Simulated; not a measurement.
**SmHg3O: a trial structure relaxed**

Aim: relax a trial structure of SmHg3O and see where it ends, then test the end with a random kick.

Computed with an electronic-structure code (DFT PBE, scalar-relativistic, plane waves, PAW; 4f electrons in the core of a trivalent norm-conserving potential, unless a step's input says otherwise).

### 1 The starting structure

Symmetry: Pm-3m, No. 221, cubic system. The conventional cell has a = 4.963 Å, b = 4.963 Å, c = 4.963 Å, α = 90.00°, β = 90.00°, γ = 90.00°. Sm (site symmetry m-3m) is surrounded by 12 Hg at 3.51 Å. Hg (site symmetry 4/mmm) is surrounded by 2 O at 2.48 Å. Around O (site symmetry m-3m) lie 6 Hg at 2.48 Å.

As a file:

```xyz
5
Lattice="4.9625 0.0000 0.0000 0.0000 4.9625 0.0000 0.0000 0.0000 4.9625" Properties=species:S:1:pos:R:3 pbc="T T T"
Sm    2.4813    2.4813    2.4813
Hg    2.4813    0.0000    0.0000
Hg    0.0000    2.4813    0.0000
Hg    0.0000    0.0000    2.4813
O     0.0000    0.0000    0.0000
```

Recipe of the guess: species swapped into a database cell of Gd3GaC (Pm-3m, No. 221), with Hg on the Gd sites, Sm on the Ga sites and O on the C sites. Its size is a rough estimate.

### 2 A first look at the guess

input.yaml

```yaml
crystal:
  lattice:
    - [4.96250716, 0.0, 0.0]
    - [0.0, 4.96250716, 0.0]
    - [0.0, 0.0, 4.96250716]
  atoms:
    - { symbol: Sm, position: [0.5, 0.5, 0.5] }
    - { symbol: Hg, position: [0.5, 0.0, 0.0] }
    - { symbol: Hg, position: [0.0, 0.5, 0.0] }
    - { symbol: Hg, position: [0.0, 0.0, 0.5] }
    - { symbol: O, position: [0.0, 0.0, 0.0] }
basis:
  ecutwfc: 690
kpoints:
  mp_grid: { grid: [4, 4, 4] }
hamiltonian:
  xc: pbe
  pseudopotentials:
    kind: paw
    paw: { Sm: "pseudopotentials/pbe/nc/lanthanide_3plus/Sm.nc.paw" }
scf:
  occupations: { method: gaussian, width: 0.1 }
  lower_state_search: "off"
output:
  forces: true
  stress: true
  eigenvalues: true
```

Launch:

```sh
dft run input.yaml --threads 1 --pin off --max-ram 2560MiB --backend cpu --events-out ev --progress --plain --runs-dir out
```

The log of the run, shortened:

```text
[...]
SCF converged after 10 iterations
Free energy (F): -43095.302625 eV
[...]
E sigma→0 (E₀):  -43095.292934 eV
Entropy (-TS):   -0.019383 eV (-3.877 meV/atom)
Fermi energy:    11.785932 eV
[...]
--- Forces (eV/Å), atoms counted from 1 ---
  atom   1  Sm     0.00000000    -0.00000000     0.00000000
  atom   2  Hg     0.00000000    -0.00000000    -0.00000000
  atom   3  Hg     0.00000000    -0.00000000    -0.00000000
  atom   4  Hg     0.00000000     0.00000000    -0.00000000
  atom   5  O     -0.00000000    -0.00000000    -0.00000000
[...]
--- Stress (GPa, compression-positive) ---
       -2.270519       0.000000       0.000000
       -0.000000      -2.270519       0.000000
        0.000000       0.000000      -2.270519
  P = ⅓ Tr σ = -2.2705 GPa (-22.705 kbar)
--- Band table (eV; the first three rows and the last of 10) ---
[...]
```

It took 7.4 s on 1 thread of Arm Neoverse V2, shared host; peak memory 0.43 GiB.

The probe gives pressure -2.3 GPa, largest force 0.00 eV/Å, gap on this mesh none (metal). The coarse relaxation is skipped.

[end of part 1 of 3]
